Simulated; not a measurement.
# GaPH₂ (triplet): PBE, r2SCAN, PBE0, B3LYP over vertical spin and charge gaps and displaced geometries, cc-pVDZ

Aim: run GaPH₂ (triplet) with these functionals over vertical spin and charge gaps and displaced geometries, and hold them against the top wave-function level at the same points.

Method: cc-pVDZ, all electrons in the functionals; program: unnamed code, Gaussian basis.

The runs, in order: PBE, r2SCAN, PBE0, B3LYP, at charge 0, triplet; charge 0, singlet; charge 0, quintet; charge 1, doublet; charge 1, quartet; displaced geometry v1; displaced geometry v2.

52 further runs of the same task are left out: 16 for a known fault of the program, 17 that didn't finish, 19 set aside as unsound or not needed.

### 1 What is computed

The geometry is a PBE0/def2-TZVP stationary point (not a proven minimum). No spin-orbit coupling is included. The filled d shell of Ga may be among the frozen orbitals whatever the setting's name suggests; the logs give the count.

4 atoms, charge 0, spin multiplicity 3.

Atoms are counted from 1 here; the program's logs count them from 0.

Bond lengths: P1–Ga2 2.322 Å, Ga2–H3 1.571 Å, Ga2–H4 1.571 Å. Angles: P1–Ga2–H3 119.7°, P1–Ga2–H4 119.7°, H3–Ga2–H4 120.7°.

Coordinates:

```csv
atom,x (Å),y (Å),z (Å)
P1,0.0000,0.0000,1.6372
Ga2,0.0000,0.0000,-0.6850
H3,0.0000,-1.3650,-1.4625
H4,0.0000,1.3650,-1.4625
```

No dispersion term is added. B3LYP takes the VWN-RPA correlation.

The geometry shown and the zero of energy belong to the point charge 0, triplet. The yardstick, UCCSDT(Q), and other wave-function levels (R restricted, U unrestricted, valence and pair active spaces) come from earlier runs.

### 2 PBE, charge 0, triplet

in.yaml reads:

```yaml
crystal:
  periodic: [false, false, false]
  atoms:
    - {symbol: P, position_ang: [0.000000, 0.000000, 1.637183]}
    - {symbol: Ga, position_ang: [0.000000, 0.000000, -0.685019]}
    - {symbol: H, position_ang: [0.000000, -1.364953, -1.462469]}
    - {symbol: H, position_ang: [0.000000, 1.364953, -1.462469]}
basis:
  gaussian: {orbitals: cc-pVDZ}
magnetization: {spin_polarized: true, initial_magnetization: 2}
hamiltonian: {xc: {name: PBE}}
output: {orbitals: {seedname: orbitals}}
```

Started as:

```console
> dft run in.yaml --threads 1 --pin off --events-out ev --progress --plain --max-ram 2393MiB
```

Standard output, cut to the lines that bear on the results:

```text
Functional definition: PBE
  name "PBE"
  cite "Perdew, Burke & Ernzerhof, Phys. Rev. Lett. 77, 3865 (1996) doi:10.1103/PhysRevLett.77.3865"
  parent pbe
[...]
600 factors; integrals over basis functions are off by at most 8.0e-4 eV
[...]
mean field -61683.98286077 eV, -2266.8445592281 hartree, gradient 4.4e-5 eV, S^2 2.004630; 0 other end points of the search recorded, 0 dependent functions left out
reference -61683.98289784 eV, -2266.8445605904 hartree; 25, 23 occupied and 30, 32 virtual orbitals, 600 factors
Total energy: -61683.98289784 eV, -2266.8445605904 hartree
```

It took 4 s on 1 thread of AMD EPYC, shared host.

From the report: ⟨S²⟩ of the determinant 2.005 (pure triplet: 2.00).

### 3 PBE, charge 0, singlet

in.yaml: that of step 2 with these lines changed.

```diff
@@ -9,3 +9,3 @@
   gaussian: {orbitals: cc-pVDZ}
-magnetization: {spin_polarized: true, initial_magnetization: 2}
+magnetization: {spin_polarized: true, initial_magnetization: 0}
 hamiltonian: {xc: {name: PBE}}
```

Same command.

Standard output, cut to the lines that bear on the results:

```text
Functional definition: PBE
  name "PBE"
  cite "Perdew, Burke & Ernzerhof, Phys. Rev. Lett. 77, 3865 (1996) doi:10.1103/PhysRevLett.77.3865"
  parent pbe
[...]
600 factors; integrals over basis functions are off by at most 8.0e-4 eV
[...]
mean field -61683.72689225 eV, -2266.8351525583 hartree, gradient 2.4e-6 eV, S^2 0.933698; 16 other end points of the search recorded, 0 dependent functions left out
reference -61683.72692809 eV, -2266.8351538755 hartree; 24, 24 occupied and 31, 31 virtual orbitals, 600 factors
Total energy: -61683.72692809 eV, -2266.8351538755 hartree
```

Run time: 30 s. Hardware: 1 thread of AMD EPYC, shared host.

From the report: ⟨S²⟩ of the determinant 0.934 (pure singlet: 0.00). The determinant is far from a pure spin state, so its energy mixes those of several spin states (harmless only where they are near-degenerate, as at dissociation).

From charge 0, triplet: +0.256 eV.

### 4 PBE, charge 0, quintet

in.yaml: that of step 3 with these lines changed.

```diff
@@ -9,3 +9,3 @@
   gaussian: {orbitals: cc-pVDZ}
-magnetization: {spin_polarized: true, initial_magnetization: 0}
+magnetization: {spin_polarized: true, initial_magnetization: 4}
 hamiltonian: {xc: {name: PBE}}
```

Same command.

Standard output, cut to the lines that bear on the results:

```text
Functional definition: PBE
  name "PBE"
  cite "Perdew, Burke & Ernzerhof, Phys. Rev. Lett. 77, 3865 (1996) doi:10.1103/PhysRevLett.77.3865"
  parent pbe
[...]
600 factors; integrals over basis functions are off by at most 8.0e-4 eV
[...]
mean field -61680.24245933 eV, -2266.7071020104 hartree, gradient 4.5e-6 eV, S^2 6.001868; 7 other end points of the search recorded, 0 dependent functions left out
reference -61680.24249845 eV, -2266.7071034481 hartree; 26, 22 occupied and 29, 33 virtual orbitals, 600 factors
Total energy: -61680.24249845 eV, -2266.7071034481 hartree
```

It took 15 s on 1 thread of AMD EPYC, shared host.

From the report: ⟨S²⟩ of the determinant 6.002 (pure quintet: 6.00).

From charge 0, triplet: +3.740 eV.

### 5 PBE, charge 1, doublet

in.yaml: that of step 4 with these lines changed.

```diff
@@ -9,3 +9,4 @@
   gaussian: {orbitals: cc-pVDZ}
-magnetization: {spin_polarized: true, initial_magnetization: 4}
+total_charge: 1
+magnetization: {spin_polarized: true, initial_magnetization: 1}
 hamiltonian: {xc: {name: PBE}}
```

Launched as before.

Standard output, cut to the lines that bear on the results:

```text
Functional definition: PBE
  name "PBE"
  cite "Perdew, Burke & Ernzerhof, Phys. Rev. Lett. 77, 3865 (1996) doi:10.1103/PhysRevLett.77.3865"
  parent pbe
[...]
600 factors; integrals over basis functions are off by at most 8.0e-4 eV
[...]
mean field -61674.91198050 eV, -2266.5112105267 hartree, gradient 5.2e-6 eV, S^2 0.901503; 20 other end points of the search recorded, 0 dependent functions left out
reference -61674.91201679 eV, -2266.5112118604 hartree; 24, 23 occupied and 31, 32 virtual orbitals, 600 factors
Total energy: -61674.91201679 eV, -2266.5112118604 hartree
```

Wall time 37 s (1 thread of AMD EPYC, shared host).

From the report: ⟨S²⟩ of the determinant 0.902 (pure doublet: 0.75).

From charge 0, triplet: +9.071 eV.

### 6 PBE, charge 1, quartet

in.yaml: that of step 5 with these lines changed.

```diff
@@ -10,3 +10,3 @@
 total_charge: 1
-magnetization: {spin_polarized: true, initial_magnetization: 1}
+magnetization: {spin_polarized: true, initial_magnetization: 3}
 hamiltonian: {xc: {name: PBE}}
```

The command is unchanged.

Standard output, cut to the lines that bear on the results:

```text
Functional definition: PBE
  name "PBE"
  cite "Perdew, Burke & Ernzerhof, Phys. Rev. Lett. 77, 3865 (1996) doi:10.1103/PhysRevLett.77.3865"
  parent pbe
[...]
600 factors; integrals over basis functions are off by at most 8.0e-4 eV
[...]
mean field -61674.72069404 eV, -2266.5041808789 hartree, gradient 3.9e-5 eV, S^2 3.751941; 3 other end points of the search recorded, 0 dependent functions left out
reference -61674.72073142 eV, -2266.5041822526 hartree; 25, 22 occupied and 30, 33 virtual orbitals, 600 factors
Total energy: -61674.72073142 eV, -2266.5041822526 hartree
```

Run time: 9 s. Hardware: 1 thread of AMD EPYC, shared host.

From the report: ⟨S²⟩ of the determinant 3.752 (pure quartet: 3.75).

From charge 0, triplet: +9.262 eV.

### 7 PBE, displaced geometry v1

in.yaml reads:

```yaml
crystal:
  periodic: [false, false, false]
  atoms:
    - {symbol: P, position_ang: [0.000649, 0.010727, 1.645517]}
    - {symbol: Ga, position_ang: [-0.000184, -0.005416, -0.687838]}
    - {symbol: H, position_ang: [0.047780, -1.311059, -1.507902]}
    - {symbol: H, position_ang: [-0.054997, 1.356033, -1.478099]}
basis:
  gaussian: {orbitals: cc-pVDZ}
magnetization: {spin_polarized: true, initial_magnetization: 2}
hamiltonian: {xc: {name: PBE}}
output: {orbitals: {seedname: orbitals}}
```

The command is unchanged.

Standard output, cut to the lines that bear on the results:

```text
Functional definition: PBE
  name "PBE"
  cite "Perdew, Burke & Ernzerhof, Phys. Rev. Lett. 77, 3865 (1996) doi:10.1103/PhysRevLett.77.3865"
  parent pbe
[...]
600 factors; integrals over basis functions are off by at most 8.1e-4 eV
[...]
mean field -61683.97112987 eV, -2266.8441281254 hartree, gradient 3.2e-5 eV, S^2 2.004691; 0 other end points of the search recorded, 0 dependent functions left out
reference -61683.97116692 eV, -2266.8441294871 hartree; 25, 23 occupied and 30, 32 virtual orbitals, 600 factors
Total energy: -61683.97116692 eV, -2266.8441294871 hartree
```

It took 3.8 s on 1 thread of AMD EPYC, shared host.

From the report: ⟨S²⟩ of the determinant 2.005 (pure triplet: 2.00).

From charge 0, triplet: +0.012 eV.

### 8 PBE, displaced geometry v2

in.yaml reads:

```yaml
crystal:
  periodic: [false, false, false]
  atoms:
    - {symbol: P, position_ang: [0.112836, -0.004670, 1.629067]}
    - {symbol: Ga, position_ang: [-0.052038, 0.003704, -0.681541]}
    - {symbol: H, position_ang: [0.024582, -1.393673, -1.467172]}
    - {symbol: H, position_ang: [0.107691, 1.280964, -1.448957]}
basis:
  gaussian: {orbitals: cc-pVDZ}
magnetization: {spin_polarized: true, initial_magnetization: 2}
hamiltonian: {xc: {name: PBE}}
output: {orbitals: {seedname: orbitals}}
```

The command is unchanged.

Standard output, cut to the lines that bear on the results:

```text
Functional definition: PBE
  name "PBE"
  cite "Perdew, Burke & Ernzerhof, Phys. Rev. Lett. 77, 3865 (1996) doi:10.1103/PhysRevLett.77.3865"
  parent pbe
[...]
600 factors; integrals over basis functions are off by at most 8.1e-4 eV
[...]
mean field -61683.89871304 eV, -2266.8414668561 hartree, gradient 5.4e-5 eV, S^2 2.004683; 0 other end points of the search recorded, 0 dependent functions left out
reference -61683.89874990 eV, -2266.8414682107 hartree; 25, 23 occupied and 30, 32 virtual orbitals, 600 factors
Total energy: -61683.89874990 eV, -2266.8414682107 hartree
```

Wall time 4.1 s (1 thread of AMD EPYC, shared host).

From the report: ⟨S²⟩ of the determinant 2.005 (pure triplet: 2.00).

From charge 0, triplet: +0.084 eV.

### 9 r2SCAN, charge 0, triplet

in.yaml reads:

```yaml
crystal:
  periodic: [false, false, false]
  atoms:
    - {symbol: P, position_ang: [0.000000, 0.000000, 1.637183]}
    - {symbol: Ga, position_ang: [0.000000, 0.000000, -0.685019]}
    - {symbol: H, position_ang: [0.000000, -1.364953, -1.462469]}
    - {symbol: H, position_ang: [0.000000, 1.364953, -1.462469]}
basis:
  gaussian: {orbitals: cc-pVDZ}
magnetization: {spin_polarized: true, initial_magnetization: 2}
hamiltonian: {xc: {name: r2SCAN}}
```

Same command.

Standard output, cut to the lines that bear on the results:

```text
Functional definition: r2SCAN
  name "r2SCAN"
  cite "Furness, Kaplan, Ning, Perdew & Sun, J. Phys. Chem. Lett. 11, 8208 (2020) doi:10.1021/acs.jpclett.0c02405"
  cite "Furness, Kaplan, Ning, Perdew & Sun, J. Phys. Chem. Lett. 11, 9248 (2020) doi:10.1021/acs.jpclett.0c03077"
  parent r2scan
[...]
600 factors; integrals over basis functions are off by at most 8.0e-4 eV
[...]
mean field -61695.35554471 eV, -2267.2624976543 hartree, gradient 1.5e-5 eV, S^2 2.008955; 0 other end points of the search recorded, 0 dependent functions left out
reference -61695.35555749 eV, -2267.2624981239 hartree; 25, 23 occupied and 30, 32 virtual orbitals, 600 factors
Total energy: -61695.35555749 eV, -2267.2624981239 hartree
```

Run time: 8.5 s. Hardware: 1 thread of AMD EPYC, shared host.

From the report: ⟨S²⟩ of the determinant 2.009 (pure triplet: 2.00).

### 10 r2SCAN, charge 0, singlet

in.yaml: that of step 9 with these lines changed.

```diff
@@ -9,3 +9,3 @@
   gaussian: {orbitals: cc-pVDZ}
-magnetization: {spin_polarized: true, initial_magnetization: 2}
+magnetization: {spin_polarized: true, initial_magnetization: 0}
 hamiltonian: {xc: {name: r2SCAN}}
```

Launched as before.

Standard output, cut to the lines that bear on the results:

```text
Functional definition: r2SCAN
  name "r2SCAN"
  cite "Furness, Kaplan, Ning, Perdew & Sun, J. Phys. Chem. Lett. 11, 8208 (2020) doi:10.1021/acs.jpclett.0c02405"
  cite "Furness, Kaplan, Ning, Perdew & Sun, J. Phys. Chem. Lett. 11, 9248 (2020) doi:10.1021/acs.jpclett.0c03077"
  parent r2scan
[...]
600 factors; integrals over basis functions are off by at most 8.0e-4 eV
[...]
mean field -61695.10405188 eV, -2267.2532554630 hartree, gradient 3.9e-6 eV, S^2 0.968256; 13 other end points of the search recorded, 0 dependent functions left out
reference -61695.10406444 eV, -2267.2532559246 hartree; 24, 24 occupied and 31, 31 virtual orbitals, 600 factors
Total energy: -61695.10406444 eV, -2267.2532559246 hartree
```

It took 78 s on 1 thread of AMD EPYC, shared host.

From the report: ⟨S²⟩ of the determinant 0.968 (pure singlet: 0.00). The determinant is far from a pure spin state, so its energy mixes those of several spin states (harmless only where they are near-degenerate, as at dissociation).

From charge 0, triplet: +0.251 eV.

### 11 r2SCAN, charge 0, quintet

in.yaml: that of step 10 with these lines changed.

```diff
@@ -9,3 +9,4 @@
   gaussian: {orbitals: cc-pVDZ}
-magnetization: {spin_polarized: true, initial_magnetization: 0}
+magnetization: {spin_polarized: true, initial_magnetization: 4}
 hamiltonian: {xc: {name: r2SCAN}}
+output: {forces: true}
```

Launched as before.

Standard output:

```text
Functional definition: r2SCAN
  name "r2SCAN"
  cite "Furness, Kaplan, Ning, Perdew & Sun, J. Phys. Chem. Lett. 11, 8208 (2020) doi:10.1021/acs.jpclett.0c02405"
  cite "Furness, Kaplan, Ning, Perdew & Sun, J. Phys. Chem. Lett. 11, 9248 (2020) doi:10.1021/acs.jpclett.0c03077"
  parent r2scan
  parameter k0 = 0.174
  parameter k1 = 0.065
  parameter a1 = 4.9479
  exchange = r2scan_x(k0 = k0, k1 = k1, a1 = a1)
  correlation = r2scan_c
600 factors; integrals over basis functions are off by at most 8.0e-4 eV
mean field evaluation 1: about -61690.4680 eV, gradient 1.1e1 eV
mean field evaluation 2: about -61685.7758 eV, gradient 2.0e1 eV
mean field evaluation 4: about -61691.6081 eV, gradient 1.5e0 eV
mean field evaluation 8: about -61691.6256 eV, gradient 5.9e-2 eV
mean field evaluation 16: about -61688.8888 eV, gradient 1.1e1 eV
mean field evaluation 32: about -61691.5846 eV, gradient 1.4e0 eV
mean field -61691.62563577 eV, -2267.1254260289 hartree, gradient 3.3e-5 eV, S^2 6.004601; 4 other end points of the search recorded, 0 dependent functions left out
the calculation of the forces begins
reference -61691.62564974 eV, -2267.1254265424 hartree; 26, 22 occupied and 29, 33 virtual orbitals, 600 factors
Total energy: -61691.62564974 eV, -2267.1254265424 hartree
Atom 0 at     0.000000     0.000000     1.637183 Å, force     0.000000     0.000000     1.406003 eV/Å
Atom 1 at     0.000000     0.000000    -0.685019 Å, force    -0.000000     0.000000    -2.817095 eV/Å
Atom 2 at     0.000000    -1.364953    -1.462469 Å, force     0.000000    -0.234288     0.705546 eV/Å
Atom 3 at     0.000000     1.364953    -1.462469 Å, force     0.000000     0.234288     0.705546 eV/Å
Dipole moment:     0.000000     0.000000     0.674050 e Å
```

Wall time 20 s (1 thread of AMD EPYC, shared host).

From the report: ⟨S²⟩ of the determinant 6.005 (pure quintet: 6.00).

From charge 0, triplet: +3.730 eV.

### 12 r2SCAN, charge 1, doublet

in.yaml: that of step 11 with these lines changed.

```diff
@@ -9,4 +9,4 @@
   gaussian: {orbitals: cc-pVDZ}
-magnetization: {spin_polarized: true, initial_magnetization: 4}
+total_charge: 1
+magnetization: {spin_polarized: true, initial_magnetization: 1}
 hamiltonian: {xc: {name: r2SCAN}}
-output: {forces: true}
```

Launched as before.

Standard output, cut to the lines that bear on the results:

```text
Functional definition: r2SCAN
  name "r2SCAN"
  cite "Furness, Kaplan, Ning, Perdew & Sun, J. Phys. Chem. Lett. 11, 8208 (2020) doi:10.1021/acs.jpclett.0c02405"
  cite "Furness, Kaplan, Ning, Perdew & Sun, J. Phys. Chem. Lett. 11, 9248 (2020) doi:10.1021/acs.jpclett.0c03077"
  parent r2scan
[...]
600 factors; integrals over basis functions are off by at most 8.0e-4 eV
[...]
mean field -61686.07084203 eV, -2266.9212911241 hartree, gradient 1.9e-5 eV, S^2 1.217963; 23 other end points of the search recorded, 0 dependent functions left out
reference -61686.07085493 eV, -2266.9212915980 hartree; 24, 23 occupied and 31, 32 virtual orbitals, 600 factors
Total energy: -61686.07085493 eV, -2266.9212915980 hartree
```

It took 1.8 min on 1 thread of AMD EPYC, shared host.

From the report: ⟨S²⟩ of the determinant 1.218 (pure doublet: 0.75).

From charge 0, triplet: +9.285 eV.

### 13 r2SCAN, charge 1, quartet

in.yaml: that of step 12 with these lines changed.

```diff
@@ -10,3 +10,3 @@
 total_charge: 1
-magnetization: {spin_polarized: true, initial_magnetization: 1}
+magnetization: {spin_polarized: true, initial_magnetization: 3}
 hamiltonian: {xc: {name: r2SCAN}}
```

Same command.

Standard output, cut to the lines that bear on the results:

```text
Functional definition: r2SCAN
  name "r2SCAN"
  cite "Furness, Kaplan, Ning, Perdew & Sun, J. Phys. Chem. Lett. 11, 8208 (2020) doi:10.1021/acs.jpclett.0c02405"
  cite "Furness, Kaplan, Ning, Perdew & Sun, J. Phys. Chem. Lett. 11, 9248 (2020) doi:10.1021/acs.jpclett.0c03077"
  parent r2scan
[...]
600 factors; integrals over basis functions are off by at most 8.0e-4 eV
[...]
mean field -61686.01660548 eV, -2266.9192979676 hartree, gradient 1.7e-5 eV, S^2 3.754055; 4 other end points of the search recorded, 0 dependent functions left out
reference -61686.01661850 eV, -2266.9192984461 hartree; 25, 22 occupied and 30, 33 virtual orbitals, 600 factors
Total energy: -61686.01661850 eV, -2266.9192984461 hartree
```

Run time: 18 s. Hardware: 1 thread of AMD EPYC, shared host.

From the report: ⟨S²⟩ of the determinant 3.754 (pure quartet: 3.75).

From charge 0, triplet: +9.339 eV.

(Part 1 of 3 ends here.)
